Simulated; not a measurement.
# C₂H₂FNSe: one molecule under many settings

Aim: run C₂H₂FNSe under a spread of inputs, and see what each costs and gives.

Method: the settings change from run to run; program: unnamed code, Gaussian basis.

## (1) The geometry

The structure was relaxed beforehand with PBE0-D4 in a triple-zeta def2 set.

SMILES `FC1=NC[Se]1`, 7 atoms, charge 0, spin multiplicity 1.

Atoms are counted from 1 here; the program's logs count them from 0.

Bond lengths: F1–C2 1.305 Å, C2–N3 1.263 Å, C2–Se5 1.890 Å, N3–C4 1.453 Å, C4–Se5 2.001 Å, C4–H6 1.088 Å, C4–H7 1.088 Å. Angles: F1–C2–N3 126.1°, F1–C2–Se5 127.7°, N3–C2–Se5 106.3°, C2–N3–C4 96.9°, N3–C4–Se5 93.8°, N3–C4–H6 113.2°, N3–C4–H7 113.2°, Se5–C4–H6 111.5°, Se5–C4–H7 111.5°, H6–C4–H7 112.3°, C2–Se5–C4 63.0°.

As a file:

```xyz
7

F    -0.26492   -2.39563    0.30740
C    -0.10758   -1.12007    0.07921
N    -0.18067   -0.19631    0.93754
C     0.08529    0.90683    0.02943
Se    0.27021   -0.28007   -1.57146
H     1.01522    1.42833    0.24796
H    -0.75626    1.58892   -0.07577
```

## (2) HSE06/aug-cc-pVDZ

Set apart from the defaults: D3(BJ) dispersion, the search for lower states set to full.

in.yaml

```yaml
crystal:
  periodic: [false, false, false]
  atoms:
    - {symbol: F, position_ang: [-0.264916, -2.395626, 0.307399]}
    - {symbol: C, position_ang: [-0.107578, -1.120072, 0.079206]}
    - {symbol: N, position_ang: [-0.180670, -0.196307, 0.937541]}
    - {symbol: C, position_ang: [0.085286, 0.906834, 0.029429]}
    - {symbol: Se, position_ang: [0.270211, -0.280070, -1.571460]}
    - {symbol: H, position_ang: [1.015224, 1.428327, 0.247956]}
    - {symbol: H, position_ang: [-0.756257, 1.588915, -0.075771]}
basis:
  gaussian: {orbitals: aug-cc-pVDZ}
hamiltonian: {xc: {name: HSE06}, dispersion: d3bj}
scf: {lower_state_search: full}
```

The run is started by

```sh
dft run in.yaml --threads 4 --pin off --events-out ev --progress --plain --max-ram 10444MiB
```

Output:

```text
Functional definition: HSE06
  name "HSE06"
  cite "Heyd, Scuseria & Ernzerhof, J. Chem. Phys. 118, 8207 (2003) doi:10.1063/1.1564060"
  cite "Krukau, Vydrov, Izmaylov & Scuseria, J. Chem. Phys. 125, 224106 (2006) doi:10.1063/1.2404663"
  cite "Heyd & Scuseria, J. Chem. Phys. 120, 7274 (2004) doi:10.1063/1.1668634"
  cite "Ernzerhof & Perdew, J. Chem. Phys. 109, 3313 (1998) doi:10.1063/1.476928"
  cite "Perdew, Burke & Ernzerhof, Phys. Rev. Lett. 77, 3865 (1996) doi:10.1103/PhysRevLett.77.3865"
  parent pbe
  parameter a = 0.25
  parameter omega = 0.11/bohr
  # The whole range is PBE's own exchange, as in plane waves. The composition of these papers is wPBEh.
  exchange = pbe_x - a*pbe_x_sr(omega) + a*exact_x_sr(omega)
  correlation = pbe_c
1473 factors; their error is unknown
189 factors; integrals over basis functions are off by at most 6.9e-7 eV
mean field evaluation 1: about -71635.5550 eV, gradient 6.9e1 eV
mean field evaluation 2: about -71548.7065 eV, gradient 1.7e2 eV
mean field evaluation 4: about -71646.1781 eV, gradient 2.0e1 eV
mean field evaluation 8: about -71646.9951 eV, gradient 1.1e-1 eV
mean field evaluation 16: about -71647.1625 eV, gradient 1.6e-4 eV
mean field -71647.16250992 eV, -2632.9846580486 hartree, gradient 4.5e-5 eV, S^2 0.000000; 0 other end points of the search recorded, 0 dependent functions left out
reference -71647.16257318 eV, -2632.9846603735 hartree; 32, 32 occupied and 114, 114 virtual orbitals, 1473 factors
Total energy: -71647.26732229 eV, -2632.9885098322 hartree
```

It took 3.2 s on 4 threads of Intel Xeon Platinum 8488C, shared host; peak memory 0.36 GiB.

## (3) SVWN5/6-31G*

Changes to in.yaml since step 2:

```diff
@@ -11,4 +11,3 @@
 basis:
-  gaussian: {orbitals: aug-cc-pVDZ}
-hamiltonian: {xc: {name: HSE06}, dispersion: d3bj}
-scf: {lower_state_search: full}
+  gaussian: {orbitals: "6-31G*"}
+hamiltonian: {xc: {name: SVWN5}}
```

Launched as before.

Output:

```text
Functional definition: SVWN5
  name "SVWN5"
  cite "Dirac, Proc. Camb. Phil. Soc. 26, 376 (1930) doi:10.1017/S0305004100016108"
  cite "Slater, Phys. Rev. 81, 385 (1951) doi:10.1103/PhysRev.81.385"
  cite "Vosko, Wilk & Nusair, Can. J. Phys. 58, 1200 (1980) doi:10.1139/p80-159"
  exchange = slater_x
  correlation = vwn5_c
1086 factors; their error is unknown
mean field evaluation 1: about -71504.5590 eV, gradient 6.3e1 eV
mean field evaluation 2: about -71411.4643 eV, gradient 1.7e2 eV
mean field evaluation 4: about -71512.2892 eV, gradient 1.9e1 eV
mean field evaluation 8: about -71513.2086 eV, gradient 3.3e-1 eV
mean field evaluation 16: about -71513.1196 eV, gradient 2.1e-4 eV
mean field -71513.11964937 eV, -2628.0586737809 hartree, gradient 6.8e-5 eV, S^2 0.000000; 0 other end points of the search recorded, 0 dependent functions left out
reference -71513.11967047 eV, -2628.0586745563 hartree; 32, 32 occupied and 67, 67 virtual orbitals, 1086 factors
Total energy: -71513.11967047 eV, -2628.0586745563 hartree
```

Wall time 0.65 s (4 threads of Intel Xeon Platinum 8488C, shared host).

## (4) revPBE0/def2-TZVP

This run has multiplicity 3.

Changes to in.yaml since step 3:

```diff
@@ -11,3 +11,4 @@
 basis:
-  gaussian: {orbitals: "6-31G*"}
-hamiltonian: {xc: {name: SVWN5}}
+  gaussian: {orbitals: def2-TZVP}
+magnetization: {spin_polarized: true, initial_magnetization: 2}
+hamiltonian: {xc: {name: revPBE0}}
```

Launched as before.

Output:

```text
Functional definition: revPBE0
  name "revPBE0"
  cite "Zhang & Yang, Phys. Rev. Lett. 80, 890 (1998) doi:10.1103/PhysRevLett.80.890"
  cite "Adamo & Barone, J. Chem. Phys. 110, 6158 (1999) doi:10.1063/1.478522"
  cite "Perdew, Burke & Ernzerhof, Phys. Rev. Lett. 77, 3865 (1996) doi:10.1103/PhysRevLett.77.3865"
  parameter a = 0.25
  parameter kappa = 1.245
  parameter beta = 0.06672455060314922
  exchange = (1 - a)*pbe_x(kappa = kappa, mu = beta*pi^2/3) + a*exact_x
  correlation = pbe_c(beta = beta)
1171 factors; their error is unknown
mean field evaluation 1: about -71643.8724 eV, gradient 4.5e1 eV
mean field evaluation 2: about -71601.6570 eV, gradient 9.5e1 eV
mean field evaluation 4: about -71652.6091 eV, gradient 8.1e0 eV
mean field evaluation 8: about -71652.8818 eV, gradient 1.9e-1 eV
mean field evaluation 16: about -71653.3086 eV, gradient 2.8e-3 eV
mean field -71653.30861368 eV, -2633.2105231956 hartree, gradient 3.2e-5 eV, S^2 2.011434; 2 other end points of the search recorded, 0 dependent functions left out
reference -71653.30864416 eV, -2633.2105243159 hartree; 33, 31 occupied and 151, 153 virtual orbitals, 1171 factors
Total energy: -71653.30864416 eV, -2633.2105243159 hartree
```

Wall time 7.5 s (4 threads of Intel Xeon Platinum 8488C, shared host); peak memory 0.61 GiB.

⟨S²⟩ 2.011.

## (5) BLYP/cc-pVTZ

Changes to in.yaml since step 4:

```diff
@@ -11,4 +11,3 @@
 basis:
-  gaussian: {orbitals: def2-TZVP}
-magnetization: {spin_polarized: true, initial_magnetization: 2}
-hamiltonian: {xc: {name: revPBE0}}
+  gaussian: {orbitals: cc-pVTZ}
+hamiltonian: {xc: {name: BLYP}}
```

The command is unchanged.

Output:

```text
Functional definition: BLYP
  name "BLYP"
  cite "Becke, Phys. Rev. A 38, 3098 (1988) doi:10.1103/PhysRevA.38.3098"
  cite "Lee, Yang & Parr, Phys. Rev. B 37, 785 (1988) doi:10.1103/PhysRevB.37.785"
  parameter beta = 0.0042
  parameter a = 0.04918
  parameter b = 0.132
  parameter c = 0.2533
  parameter d = 0.349
  exchange = b88_x(beta = beta)
  correlation = lyp_c(a = a, b = b, c = c, d = d)
1149 factors; their error is unknown
mean field evaluation 1: about -71649.7297 eV, gradient 8.3e1 eV
mean field evaluation 2: about -71518.0434 eV, gradient 2.0e2 eV
mean field evaluation 4: about -71662.1870 eV, gradient 3.7e1 eV
mean field evaluation 8: about -71664.8804 eV, gradient 3.5e-1 eV
mean field evaluation 16: about -71664.8455 eV, gradient 3.3e-4 eV
mean field -71664.84553360 eV, -2633.6344971828 hartree, gradient 2.2e-5 eV, S^2 0.000000; 0 other end points of the search recorded, 0 dependent functions left out
reference -71664.84581369 eV, -2633.6345074760 hartree; 32, 32 occupied and 159, 159 virtual orbitals, 1149 factors
Total energy: -71664.84581369 eV, -2633.6345074760 hartree
```

It took 1.9 s on 4 threads of Intel Xeon Platinum 8488C, shared host.

## (6) revPBE0/def2-SVP

Set apart from the defaults: unrestricted orbitals, D3(BJ) with three-body dispersion, the search for lower states set to full.

Changes to in.yaml since step 5:

```diff
@@ -11,3 +11,6 @@
 basis:
-  gaussian: {orbitals: cc-pVTZ}
-hamiltonian: {xc: {name: BLYP}}
+  gaussian: {orbitals: def2-SVP}
+magnetization: {spin_polarized: true, initial_magnetization: 0}
+hamiltonian: {xc: {name: revPBE0}, dispersion: d3bjatm}
+scf: {lower_state_search: full}
+output: {forces: true}
```

Launched as before.

Output:

```text
Functional definition: revPBE0
  name "revPBE0"
  cite "Zhang & Yang, Phys. Rev. Lett. 80, 890 (1998) doi:10.1103/PhysRevLett.80.890"
  cite "Adamo & Barone, J. Chem. Phys. 110, 6158 (1999) doi:10.1063/1.478522"
  cite "Perdew, Burke & Ernzerhof, Phys. Rev. Lett. 77, 3865 (1996) doi:10.1103/PhysRevLett.77.3865"
  parameter a = 0.25
  parameter kappa = 1.245
  parameter beta = 0.06672455060314922
  exchange = (1 - a)*pbe_x(kappa = kappa, mu = beta*pi^2/3) + a*exact_x
  correlation = pbe_c(beta = beta)
976 factors; integrals over basis functions are off by at most 1.2e-3 eV
mean field evaluation 1: about -71635.7335 eV, gradient 3.5e1 eV
mean field evaluation 2: about -71635.9519 eV, gradient 3.5e1 eV
mean field evaluation 4: about -71641.1989 eV, gradient 7.1e0 eV
mean field evaluation 8: about -71641.4054 eV, gradient 9.9e-1 eV
mean field evaluation 16: about -71641.4101 eV, gradient 4.3e-4 eV
mean field -71641.41005330 eV, -2632.7732591670 hartree, gradient 6.1e-5 eV, S^2 0.000000; 0 other end points of the search recorded, 0 dependent functions left out
the calculation of the forces begins
reference -71641.41007637 eV, -2632.7732600147 hartree; 32, 32 occupied and 66, 66 virtual orbitals, 976 factors
Total energy: -71641.76969570 eV, -2632.7864757813 hartree
Atom 0 at    -0.264916    -2.395626     0.307399 Å, force     0.000156    -0.084331    -0.042832 eV/Å
Atom 1 at    -0.107578    -1.120072     0.079206 Å, force    -0.027332    -0.352452    -0.025065 eV/Å
Atom 2 at    -0.180670    -0.196307     0.937541 Å, force    -0.024399     0.322764     0.293699 eV/Å
Atom 3 at     0.085286     0.906834     0.029429 Å, force    -0.044021    -0.338194     0.072502 eV/Å
Atom 4 at     0.270211    -0.280070    -1.571460 Å, force     0.060261    -0.000691    -0.329927 eV/Å
Atom 5 at     1.015224     1.428327     0.247956 Å, force     0.284748     0.202232     0.064590 eV/Å
Atom 6 at    -0.756257     1.588915    -0.075771 Å, force    -0.249413     0.250673    -0.032967 eV/Å
Dipole moment:     0.082402     0.324007    -0.290202 e Å
```

Wall time 3.1 s (4 threads of Intel Xeon Platinum 8488C, shared host); peak memory 0.31 GiB.

Largest force 0.437 eV/Å, dipole 2.13 D, ⟨S²⟩ 0.000.

(Continued in part 2 of 2.)
